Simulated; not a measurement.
# Ca2As: relaxation and properties, part 2 of 3

Aim: for Ca2As, find the equilibrium cell and compute bands, density of states and charges.

DFT r2SCAN, scalar-relativistic, plane waves, PAW.

### Step 4. Full relaxation

Input file input.yaml:

```yaml
crystal:
  lattice:
    - [-2.2830745576, 2.2830745576, 7.8890741221]
    - [2.2830745576, -2.2830745576, 7.8890741221]
    - [2.2830745576, 2.2830745576, -7.8890741221]
  atoms:
    - { symbol: Ca, position: [0.5, 0.0, 0.5] }
    - { symbol: Ca, position: [0.0, 0.5, 0.5] }
    - { symbol: Ca, position: [0.3208950183, 0.3208950183, 0.0] }
    - { symbol: Ca, position: [0.6791049817, 0.6791049817, 0.0] }
    - { symbol: As, position: [0.1342176031, 0.1342176031, 0.0] }
    - { symbol: As, position: [0.8657823969, 0.8657823969, 0.0] }
basis:
  ecutwfc: 500
kpoints:
  mp_grid: { grid: [12, 12, 12] }
hamiltonian:
  xc: r2scan
scf:
  occupations: { method: gaussian, width: 0.1 }
output:
  forces: true
  stress: true
  eigenvalues: true
relax:
  adjacent_minimum: "off"
  f_tol: 0.005
  max_steps: 80
  cell: { stress_tol: 0.05 }
```

The run is started by

```console
$ dft run input.yaml --threads 1 --pin off --max-ram 2560MiB --backend cpu --events-out ev --progress --plain --runs-dir out
```

The program printed:

```text
Warning: RAYON_NUM_THREADS=1 ignored (pool sized by the plan → 1); use --threads N
basis.fft_grid_basis auto: the FFT boxes are laid along the combinations [[1, 0, 1], [0, 1, 1], [0, 0, 1]] of the cell's own vectors, 4.566, 4.566 and 8.524 Å long. The dense box has 36×36×64 points. Along the cell's own vectors, as sized, it would have 64×64×64, 3.16 times as many. Of the 16 symmetry operations that the crystal satisfies within crystal.symmetry.tolerance (time reversal apart; of a slab, those that keep its plane) the dense box along the cell's own vectors carries 16, and the one as laid loses 12 of those. basis.fft_grid_basis: typed keeps the cell's own vectors: state it where this run's energies or levels are differenced outside the engine with another run's, or held beside a run that keeps those vectors.
Engine: dft, x86_64-unknown-linux-gnu
Pseudopotentials: kind: paw
Pseudopotential: Ca, paw, valence charge 10, recommended cutoff 500 eV (meta_gga), Ca.paw
Pseudopotential: As, paw, valence charge 15, recommended cutoff 500 eV (meta_gga), As.paw
Functional definition: r2SCAN
  parameter k0 = 0.174
  parameter k1 = 0.065
  parameter a1 = 4.9479
  exchange = r2scan_x(k0 = k0, k1 = k1, a1 = a1)
  correlation = r2scan_c
Crystal: 6 atoms, lattice volume = 164.485 Å³
Basis set: ecut = 500 eV, 4217 PW (Γ), FFT grids on a1+a3, a2+a3, a3, exchange–correlation on 144×144×256 points (64 copies of the dense FFT grid, shifted against one another)
Bands: 42, of which v1, the nominal top of the filled ones, is band 35 counted from 1 (34 counted from 0)
Symmetry: 16 space group operations
Space group: I4/mmm (ITA 139), of the structure as read, at distance tolerance 5.5e-5 Å
k-points: 163 of 1728
Non-local potential: Ca, projectors of the file, l = 0: 3, l = 1: 2, l = 2: 2
Non-local potential: As, projectors of the file, l = 0: 2, l = 1: 2, l = 2: 3, l = 3: 1
PAW form: soft (Blöchl's): semilocal exchange-correlation on the pseudo side does not see the compensation charge
PAW frozen core: Ca, regenerated for the run's functional (the file was generated under x = pbe(κ = 0.804, μ = 0.2195149727645171), c = pbe(β = 0.06672455060314922))
PAW frozen core: As, regenerated for the run's functional (the file was generated under x = pbe(κ = 0.804, μ = 0.2195149727645171), c = pbe(β = 0.06672455060314922))
PAW one-centre angular grid: Ca, 302 points (default); XC on 160 Gauss nodes
PAW one-centre angular grid: As, 590 points (default); XC on 160 Gauss nodes
Initial density: superposition of atomic densities (neutral atoms: chi_scale 0, normalization atom), corrected by the library's trained network
Initial wavefunctions: pseudopotential atomic-orbital guess
Functional: x = r2scan, c = r2scan; τ floored in thin density (d = 2e-4 eV/Å³)
SCF iter   1: F=—  HF=-17022.405363 eV  |F-HF|=—  |Δ(HF+E_count)|=         —  Δρ=6.21e-3  dr2=1.12e-1  dr2_τ=1.70e-2  ethr=1.77e-3  ⟨swp⟩=10.6  Hψ=32027  notcnv=0
preconditioner: auto → Kerker (q_TF=auto, 2.366 Å⁻¹)  [metal: Δε(μ)=0.059 eV  Ē_g=6.290 eV  σ=0.100 eV  W_gap=0.32  n_scr=32 (ndim 8)  ℏωp=12.3 eV  f_vac=0.000  D(μ)=1.09/eV (n_scr^D=2)]
SCF iter   2: F=—  HF=-17022.588879 eV  |F-HF|=—  |Δ(HF+E_count)|=   1.84e-1  Δρ=3.74e-3  dr2=4.49e-2  dr2_τ=3.80e-4  ethr=1.59e-4  ⟨swp⟩=3.0  Hψ=14654  notcnv=0  defer=340
SCF iter   3: F=—  HF=-17022.580177 eV  |F-HF|=—  |Δ(HF+E_count)|=   8.70e-3  Δρ=1.31e-3  dr2=5.80e-3  dr2_τ=1.28e-4  ethr=6.42e-5  ⟨swp⟩=3.0  Hψ=12353  notcnv=0  defer=340
SCF iter   4: F=—  HF=-17022.579389 eV  |F-HF|=—  |Δ(HF+E_count)|=   7.88e-4  Δρ=5.65e-4  dr2=4.55e-4  dr2_τ=3.10e-5  ethr=8.29e-6  ⟨swp⟩=2.0  Hψ=11564  notcnv=0  defer=340
SCF iter   5: F=—  HF=-17022.579510 eV  |F-HF|=—  |Δ(HF+E_count)|=   1.21e-4  Δρ=1.71e-4  dr2=7.80e-5  dr2_τ=1.39e-6  ethr=6.50e-7  ⟨swp⟩=3.0  Hψ=10716  notcnv=0  defer=340
SCF iter   6: F=—  HF=-17022.579613 eV  |F-HF|=—  |Δ(HF+E_count)|=   1.04e-4  Δρ=3.34e-5  dr2=3.17e-6  dr2_τ=1.06e-7  ethr=1.11e-7  ⟨swp⟩=2.2  Hψ=10442  notcnv=0  defer=340
SCF iter   7: F=—  HF=-17022.579613 eV  |F-HF|=—  |Δ(HF+E_count)|=   1.62e-7  Δρ=8.55e-6  dr2=3.12e-7  dr2_τ=7.87e-9  ethr=4.53e-9  ⟨swp⟩=2.4  Hψ=10784  notcnv=0  defer=340
SCF iter   8: F=-17022.579613 eV  HF=-17022.579613 eV  |F-HF|=6.95e-10  |Δ(HF+E_count)|=   1.76e-8  Δρ=2.83e-6  dr2=2.01e-8  dr2_τ=7.77e-10  ethr=1.43e-10  ⟨swp⟩=12.3  Hψ=30663  notcnv=0
SCF 1 converged in 8 iterations: F = -17022.579613 eV  dr2 = 2.01e-8
relax step   1: F+E_penalty+E_count = -17022.57961339 eV  Δ(F+E_penalty+E_count) = +0.000e0 eV  max|allowed force component| = 8.836e-3 eV/Å  Δτ_max = 0.0000 Å  P = -0.174 GPa  Ω = 164.485 Å³  (8 SCF iters, dr2 threshold 1.00e-7 eV, accepted)
Crystal: 6 atoms, lattice volume = 163.696 Å³
Basis set: ecut = 500 eV, 4145 PW (Γ), FFT grids on a1+a3, a2+a3, a3, exchange–correlation on 144×144×256 points (64 copies of the dense FFT grid, shifted against one another)
Initial density: handed on by an earlier stage of this run
Initial wavefunctions: those handed on with the density
iter 1 solved again at ethr=6.97e-7 eV; its pass at ethr=3.10e-3 eV (dr2=4.88e-4 eV) is discarded
SCF iter   1: F=—  HF=-17022.578936 eV  |F-HF|=—  |Δ(HF+E_count)|=         —  Δρ=3.02e-4  dr2=5.44e-4  dr2_τ=9.05e-4  ethr=6.97e-7  ⟨swp⟩=2.3  Hψ=34083  notcnv=0
preconditioner: auto → Kerker (q_TF=auto, 2.368 Å⁻¹)  [metal: Δε(μ)=0.059 eV  Ē_g=6.147 eV  σ=0.100 eV  W_gap=0.32  n_scr=32 (ndim 8)  ℏωp=12.3 eV  f_vac=0.000  D(μ)=1.06/eV (n_scr^D=2)]
SCF iter   2: F=—  HF=-17022.580324 eV  |F-HF|=—  |Δ(HF+E_count)|=   1.39e-3  Δρ=1.84e-4  dr2=2.26e-4  dr2_τ=1.52e-6  ethr=6.97e-7  ⟨swp⟩=2.0  Hψ=12558  notcnv=0
SCF iter   3: F=—  HF=-17022.580280 eV  |F-HF|=—  |Δ(HF+E_count)|=   4.43e-5  Δρ=7.11e-5  dr2=1.85e-5  dr2_τ=1.86e-6  ethr=3.23e-7  ⟨swp⟩=2.0  Hψ=7994  notcnv=0
SCF iter   4: F=—  HF=-17022.580367 eV  |F-HF|=—  |Δ(HF+E_count)|=   8.69e-5  Δρ=4.32e-5  dr2=7.94e-6  dr2_τ=1.91e-7  ethr=2.64e-8  ⟨swp⟩=3.0  Hψ=11791  notcnv=0
SCF iter   5: F=—  HF=-17022.580367 eV  |F-HF|=—  |Δ(HF+E_count)|=   1.09e-8  Δρ=1.66e-5  dr2=9.23e-7  dr2_τ=1.20e-7  ethr=1.13e-8  ⟨swp⟩=3.0  Hψ=12332  notcnv=0
SCF iter   6: F=—  HF=-17022.580367 eV  |F-HF|=—  |Δ(HF+E_count)|=   2.07e-7  Δρ=9.14e-6  dr2=2.09e-7  dr2_τ=7.79e-9  ethr=1.32e-9  ⟨swp⟩=2.0  Hψ=11906  notcnv=0
SCF iter   7: F=-17022.580367 eV  HF=-17022.580367 eV  |F-HF|=2.91e-9  |Δ(HF+E_count)|=   3.56e-8  Δρ=2.27e-6  dr2=1.50e-8  dr2_τ=3.72e-10  ethr=1.98e-10  ⟨swp⟩=6.3  Hψ=25157  notcnv=0
SCF 2 converged in 7 iterations: F = -17022.580367 eV  dr2 = 1.50e-8
relax step   2: F+E_penalty+E_count = -17022.58036675 eV  Δ(F+E_penalty+E_count) = -7.534e-4 eV  max|allowed force component| = 9.269e-3 eV/Å  Δτ_max = 0.0023 Å  P = -0.003 GPa  Ω = 163.696 Å³  energy of the carried Pulay correction = +8.701e-5 eV  (7 SCF iters, dr2 threshold 1.39e-7 eV, accepted)
Crystal: 6 atoms, lattice volume = 163.645 Å³
iter 1 solved again at ethr=1.04e-7 eV; its pass at ethr=3.10e-3 eV (dr2=7.27e-5 eV) is discarded
SCF iter   1: F=—  HF=-17022.579987 eV  |F-HF|=—  |Δ(HF+E_count)|=         —  Δρ=1.11e-4  dr2=8.57e-5  dr2_τ=6.17e-4  ethr=1.04e-7  ⟨swp⟩=3.0  Hψ=32058  notcnv=0
preconditioner: auto → Kerker (q_TF=auto, 2.368 Å⁻¹)  [metal: Δε(μ)=0.059 eV  Ē_g=6.153 eV  σ=0.100 eV  W_gap=0.32  n_scr=32 (ndim 8)  ℏωp=12.3 eV  f_vac=0.000  D(μ)=1.05/eV (n_scr^D=2)]
SCF iter   2: F=—  HF=-17022.580317 eV  |F-HF|=—  |Δ(HF+E_count)|=   3.30e-4  Δρ=6.93e-5  dr2=5.18e-5  dr2_τ=2.99e-7  ethr=1.04e-7  ⟨swp⟩=2.0  Hψ=12568  notcnv=0
SCF iter   3: F=—  HF=-17022.580301 eV  |F-HF|=—  |Δ(HF+E_count)|=   1.66e-5  Δρ=4.95e-5  dr2=2.38e-6  dr2_τ=7.17e-7  ethr=7.39e-8  ⟨swp⟩=2.0  Hψ=10274  notcnv=0
SCF iter   4: F=—  HF=-17022.580390 eV  |F-HF|=—  |Δ(HF+E_count)|=   8.94e-5  Δρ=2.01e-5  dr2=6.92e-7  dr2_τ=9.19e-8  ethr=3.40e-9  ⟨swp⟩=2.0  Hψ=10272  notcnv=0
SCF iter   5: F=—  HF=-17022.580390 eV  |F-HF|=—  |Δ(HF+E_count)|=   2.10e-7  Δρ=6.21e-6  dr2=1.48e-7  dr2_τ=6.26e-9  ethr=9.88e-10  ⟨swp⟩=2.0  Hψ=12558  notcnv=0
SCF iter   6: F=—  HF=-17022.580390 eV  |F-HF|=—  |Δ(HF+E_count)|=   5.05e-9  Δρ=3.57e-6  dr2=3.23e-8  dr2_τ=1.96e-9  ethr=2.11e-10  ⟨swp⟩=2.0  Hψ=11905  notcnv=0
SCF iter   7: F=-17022.580390 eV  HF=-17022.580390 eV  |F-HF|=1.90e-9  |Δ(HF+E_count)|=   8.19e-9  Δρ=1.43e-6  dr2=2.60e-9  dr2_τ=4.61e-10  ethr=7.67e-12  ⟨swp⟩=3.0  Hψ=25467  notcnv=0
SCF 3 converged in 7 iterations: F = -17022.580390 eV  dr2 = 2.60e-9
relax step   3: F+E_penalty+E_count = -17022.58039028 eV  Δ(F+E_penalty+E_count) = -2.353e-5 eV  max|allowed force component| = 5.316e-3 eV/Å  Δτ_max = 0.0025 Å  P = +0.004 GPa  Ω = 163.645 Å³  energy of the carried Pulay correction = +9.261e-5 eV  (7 SCF iters, dr2 threshold 5.37e-9 eV, accepted)
Crystal: 6 atoms, lattice volume = 163.653 Å³
iter 1 solved again at ethr=1.87e-8 eV; its pass at ethr=3.10e-3 eV (dr2=1.31e-5 eV) is discarded
SCF iter   1: F=—  HF=-17022.580256 eV  |F-HF|=—  |Δ(HF+E_count)|=         —  Δρ=5.26e-5  dr2=1.52e-5  dr2_τ=1.10e-4  ethr=1.87e-8  ⟨swp⟩=3.0  Hψ=32070  notcnv=0
preconditioner: auto → Kerker (q_TF=auto, 2.368 Å⁻¹)  [metal: Δε(μ)=0.059 eV  Ē_g=6.154 eV  σ=0.100 eV  W_gap=0.32  n_scr=32 (ndim 8)  ℏωp=12.3 eV  f_vac=0.000  D(μ)=1.06/eV (n_scr^D=2)]
SCF iter   2: F=—  HF=-17022.580313 eV  |F-HF|=—  |Δ(HF+E_count)|=   5.71e-5  Δρ=3.14e-5  dr2=8.30e-6  dr2_τ=6.37e-8  ethr=1.87e-8  ⟨swp⟩=2.0  Hψ=12568  notcnv=0
SCF iter   3: F=—  HF=-17022.580312 eV  |F-HF|=—  |Δ(HF+E_count)|=   1.23e-6  Δρ=1.77e-5  dr2=3.65e-7  dr2_τ=9.13e-8  ethr=1.19e-8  ⟨swp⟩=2.0  Hψ=10268  notcnv=0
SCF iter   4: F=—  HF=-17022.580395 eV  |F-HF|=—  |Δ(HF+E_count)|=   8.31e-5  Δρ=5.96e-6  dr2=1.22e-7  dr2_τ=9.36e-9  ethr=5.21e-10  ⟨swp⟩=2.0  Hψ=10272  notcnv=0
SCF iter   5: F=—  HF=-17022.580395 eV  |F-HF|=—  |Δ(HF+E_count)|=   6.00e-9  Δρ=1.78e-6  dr2=3.05e-8  dr2_τ=2.44e-10  ethr=1.75e-10  ⟨swp⟩=2.0  Hψ=10019  notcnv=0
SCF iter   6: F=—  HF=-17022.580395 eV  |F-HF|=—  |Δ(HF+E_count)|=   5.32e-9  Δρ=1.46e-6  dr2=6.52e-9  dr2_τ=4.15e-10  ethr=4.35e-11  ⟨swp⟩=2.0  Hψ=11905  notcnv=0
SCF iter   7: F=-17022.580395 eV  HF=-17022.580395 eV  |F-HF|=4.55e-10  |Δ(HF+E_count)|=  4.62e-10  Δρ=9.02e-7  dr2=1.06e-9  dr2_τ=1.95e-10  ethr=2.52e-12  ⟨swp⟩=4.9  Hψ=22518  notcnv=0
SCF 4 converged in 7 iterations: F = -17022.580395 eV  dr2 = 1.06e-9
relax step   4: F+E_penalty+E_count = -17022.58039517 eV  Δ(F+E_penalty+E_count) = -4.890e-6 eV  max|allowed force component| = 1.432e-3 eV/Å  Δτ_max = 0.0011 Å  P = +0.001 GPa  Ω = 163.653 Å³  energy of the carried Pulay correction = +9.171e-5 eV  (7 SCF iters, dr2 threshold 1.77e-9 eV, accepted)
Initial wavefunctions: pseudopotential atomic-orbital guess (no wavefunctions were taken with the density)
iter 1 solved again at ethr=2.33e-7 eV; its pass at ethr=3.10e-3 eV (dr2=1.63e-4 eV) is discarded
SCF iter   1: F=—  HF=-17022.580222 eV  |F-HF|=—  |Δ(HF+E_count)|=         —  Δρ=6.64e-6  dr2=7.51e-9  dr2_τ=2.73e-8  ethr=2.33e-7  ⟨swp⟩=3.3  Hψ=48934  notcnv=0
eigensolver tolerance schedule: the retry pair's looser diagonalisation over-reported the residual by 21751.13 of it (diagonalisation noise at an unbounded share of the residual, at the tolerance the schedule requests for it); recorded, not acted on — ethr = c·dr2/N_el stays at c = 1.0e-1
SCF iter   2: F=—  HF=-17022.580306 eV  |F-HF|=—  |Δ(HF+E_count)|=   8.34e-5  Δρ=3.77e-6  dr2=2.52e-9  dr2_τ=2.67e-9  ethr=1.07e-11  ⟨swp⟩=3.1  Hψ=16023  notcnv=0
SCF iter   3: F=—  HF=-17022.580306 eV  |F-HF|=—  |Δ(HF+E_count)|=   5.33e-9  Δρ=5.73e-7  dr2=2.89e-10  dr2_τ=1.72e-10  ethr=3.60e-12  ⟨swp⟩=2.0  Hψ=10289  notcnv=0
SCF iter   4: F=—  HF=-17022.580306 eV  |F-HF|=—  |Δ(HF+E_count)|=  1.16e-10  Δρ=1.35e-7  dr2=9.15e-11  dr2_τ=2.75e-12  ethr=1.00e-12  ⟨swp⟩=6.9  Hψ=24411  notcnv=0
SCF iter   5: F=-17022.580306 eV  HF=-17022.580306 eV  |F-HF|=1.82e-11  |Δ(HF+E_count)|=  3.64e-12  Δρ=1.14e-7  dr2=4.36e-11  dr2_τ=1.38e-12  ethr=1.00e-12  ⟨swp⟩=4.0  Hψ=19603  notcnv=0
SCF 5 converged in 5 iterations: F = -17022.580306 eV  dr2 = 4.36e-11
relax step   5: F+E_penalty+E_count = -17022.58030577 eV  Δ(F+E_penalty+E_count) = +8.940e-5 eV  max|allowed force component| = 1.442e-3 eV/Å  Δτ_max = 0.0000 Å  P = +0.001 GPa  Ω = 163.653 Å³  stress off target by 1.61e-3 GPa  SCF on the basis re-selected at this cell (its energy is not comparable with the rows above)  (5 SCF iters)
basis re-selected at this cell: Δ(F+E_penalty+E_count) = +8.940e-5 eV, ΔP = -0.000 GPa vs the last step (what re-selecting the basis moved, of the pressure what is left beyond the Pulay correction that the steps carried, after the strain that the cell walked since its last selection, with what the two solves' SCF thresholds leave and, on support functions, any second-order correction that the steps lacked; it is no measure of the basis error at this ecutwfc). This SCF's stress stands 1.61e-3 GPa from its target on what of the cell is left free (relax.cell.stress_tol is 5.00e-2 GPa) and its largest allowed force component is 1.44e-3 eV/Å (relax.f_tol is 5.00e-3 eV/Å): within both
SCF converged after 5 iterations
Free energy (F): -17022.580306 eV
Harris-Foulkes:  -17022.580306 eV  (|F-HF|=1.82e-11)
Internal energy: -17022.575003 eV  (E = F + TS)
E sigma→0 (E₀):  -17022.577654 eV
Entropy (-TS):   -0.005303 eV (-0.884 meV/atom)
Fermi energy:    8.391039 eV
--- Per-component energies (eV) ---
  E_band       = -1113.861038
  E_kinetic    = 1319.498464
  E_local      = -6828.250818  (includes V_loc(G=0)·N_el)
  E_nonlocal   = -1086.979443
  E_hartree    = 3089.248426
  E_xc         = -696.381378
  E_vxc        = -944.724855  (∫ρ·V_xc dr)
  E_paw        = -7151.597360  (= ΣΔE_a)
  E_vpaw       = 193.130604  (= ΣTr[D̂ρ^β])
  E_aug_tail   = -0.000029  (compensation charges beyond the density's cutoff)
  E_vtau       = 54.968030  (kinetic-family band-sum trace: ∫τ·v_τ [+ j·A + Jᵃ·Aᵃ] dr)
  E_ewald      = -5664.315390
  E_core_change = -3.797477  (= ΣΔE_core)
  E_smearing   = -0.005303  (= −TS)
  E_closure    = 0.000000  (closes the sum)
  Σ components = -17022.580306   (vs F -17022.580306, Δ=0.00e0)
--- Forces (eV/Å), atoms counted from 1 ---
  atom   1  Ca     0.00000000     0.00000000    -0.00000000
  atom   2  Ca     0.00000000     0.00000000    -0.00000000
  atom   3  Ca     0.00000000     0.00000000     0.00031224
  atom   4  Ca     0.00000000     0.00000000    -0.00031224
  atom   5  As     0.00000000     0.00000000     0.00144240
  atom   6  As     0.00000000     0.00000000    -0.00144240
  max |Σ_I F_I| component: 1.41e-18 eV/Å
--- Stress (GPa, compression-positive) ---
        0.001614      -0.000000       0.000000
       -0.000000       0.001614       0.000000
        0.000000       0.000000      -0.000350
  P = ⅓ Tr σ = 0.0010 GPa (0.010 kbar)
--- Band table (eV; the first three rows and the last of 163) ---
  k-point 0: bands = ["-35.2020", "-35.1929", "-34.7300", "-34.6289", "-27.2893", "-27.2892", "-27.2879", "-27.2877", "-27.2794", "-27.2794", "-27.2793", "-27.2793", "-27.2775", "-27.2769", "-15.3514", "-15.3514", "-15.3196", "-15.3172", "-15.3172", "-15.3088", "-15.0589", "-15.0589", "-14.8893", "-14.7799", "-14.6547", "-14.6547", "-2.8231", "-2.2848", "4.1802", "6.3226", "6.3226", "6.5387", "6.6387", "6.8016", "6.8016", "9.1008", "9.7390", "9.7610", "9.7893", "10.0948", "10.1523", "10.1523"]
  k-point 1: bands = ["-35.2016", "-35.1931", "-34.7265", "-34.6323", "-27.2893", "-27.2892", "-27.2879", "-27.2877", "-27.2794", "-27.2794", "-27.2794", "-27.2794", "-27.2775", "-27.2769", "-15.3543", "-15.3532", "-15.3329", "-15.3169", "-15.3075", "-15.3034", "-15.0644", "-15.0309", "-14.8859", "-14.7834", "-14.6875", "-14.6515", "-2.7760", "-2.2714", "4.2629", "6.1443", "6.1481", "6.2191", "6.5075", "6.5988", "7.1783", "9.2212", "9.7944", "9.8443", "10.0441", "10.0819", "10.2640", "10.2734"]
  k-point 2: bands = ["-35.2005", "-35.1937", "-34.7172", "-34.6414", "-27.2893", "-27.2893", "-27.2878", "-27.2877", "-27.2794", "-27.2794", "-27.2794", "-27.2794", "-27.2775", "-27.2769", "-15.3582", "-15.3574", "-15.3483", "-15.3166", "-15.3027", "-15.2937", "-15.0797", "-14.9536", "-14.8761", "-14.7931", "-14.7755", "-14.6424", "-2.6499", "-2.2410", "4.4932", "5.5935", "5.7943", "5.9858", "6.1666", "6.4259", "7.5179", "9.4438", "9.7848", "9.8769", "9.9940", "10.6186", "10.7169", "10.7366"]
  k-point 162: bands = ["-35.2017", "-35.1932", "-34.7300", "-34.6289", "-27.2893", "-27.2892", "-27.2879", "-27.2878", "-27.2795", "-27.2795", "-27.2793", "-27.2793", "-27.2773", "-27.2771", "-15.3558", "-15.3558", "-15.3366", "-15.3122", "-15.3122", "-15.2867", "-15.0594", "-15.0594", "-14.8949", "-14.7799", "-14.6547", "-14.6547", "-2.6159", "-2.5168", "4.6071", "5.6123", "6.3572", "6.3572", "6.7255", "6.7255", "6.9111", "8.7647", "9.7941", "9.8898", "9.9754", "10.5149", "10.6152", "10.6152"]
--- Relaxed structure (4 steps of the walk, 4 accepted, 1 SCFs on fresh bases) ---
  F+E_penalty+E_count = -17022.58030577 eV   max|allowed force component| = 1.442e-3 eV/Å   (the final SCF, on the basis selected at the relaxed cell)
  cell:  # Å, volume = 163.6535 Å³
    - [-2.276681840004497, 2.276681840004497, 7.89333597919323]
    - [2.276681840004497, -2.276681840004497, 7.89333597919323]
    - [2.276681840004497, 2.276681840004497, -7.89333597919323]
  atoms:
    - { symbol: Ca, position: [0.5, -2.9204055899000936e-20, 0.5] }
    - { symbol: Ca, position: [-2.9204055899000894e-20, 0.5, 0.5] }
    - { symbol: Ca, position: [0.32102152719880933, 0.32102152719880933, -1.1226707429080735e-35] }
    - { symbol: Ca, position: [0.6789784728011907, 0.6789784728011907, -8.64795592679812e-36] }
    - { symbol: As, position: [0.13432641777256646, 0.13432641777256646, -1.0884665627734934e-35] }
    - { symbol: As, position: [0.8656735822274335, 0.8656735822274335, -4.7886308166782054e-36] }
```

Wall time 21 min (1 thread of Intel Xeon at 2.50GHz (Skylake/Cascade Lake), shared host); peak memory 1.4 GiB.

The steps of the relaxation:

```
step  E - E(step 1) (eV/cell)  largest force component (eV/Å)  pressure (GPa)  volume (Å³)
   1                   0.0000                          0.0088           -0.17       164.49
   2                  -0.0008                          0.0093            0.00       163.70
   3                  -0.0008                          0.0053            0.00       163.65
   4                  -0.0008                          0.0014            0.00       163.65
   5                  -0.0007                          0.0014            0.00       163.65
```

Step 1 is the start. Step 5 repeats the geometry before it on a plane-wave basis chosen anew for that cell, so its energy need not be comparable with the rows above.

Lengths and angles in the start's conventional setting:

|  | before | after | change |
| --- | --- | --- | --- |
| a (Å) | 4.566 | 4.553 | -0.3 % |
| b (Å) | 4.566 | 4.553 | -0.3 % |
| c (Å) | 15.778 | 15.787 | +0.1 % |
| volume (Å³/atom) | 27.41 | 27.28 | -0.5 % |
| shortest distance (Å) | 2.945 | 2.947 | +0.1 % |
| space group (0.01 Å) | I4/mmm | I4/mmm | same |

Forces and stress were held to the start's 16 operations: a distortion of lower symmetry was not tested.

(Continued in part 3 of 3.)
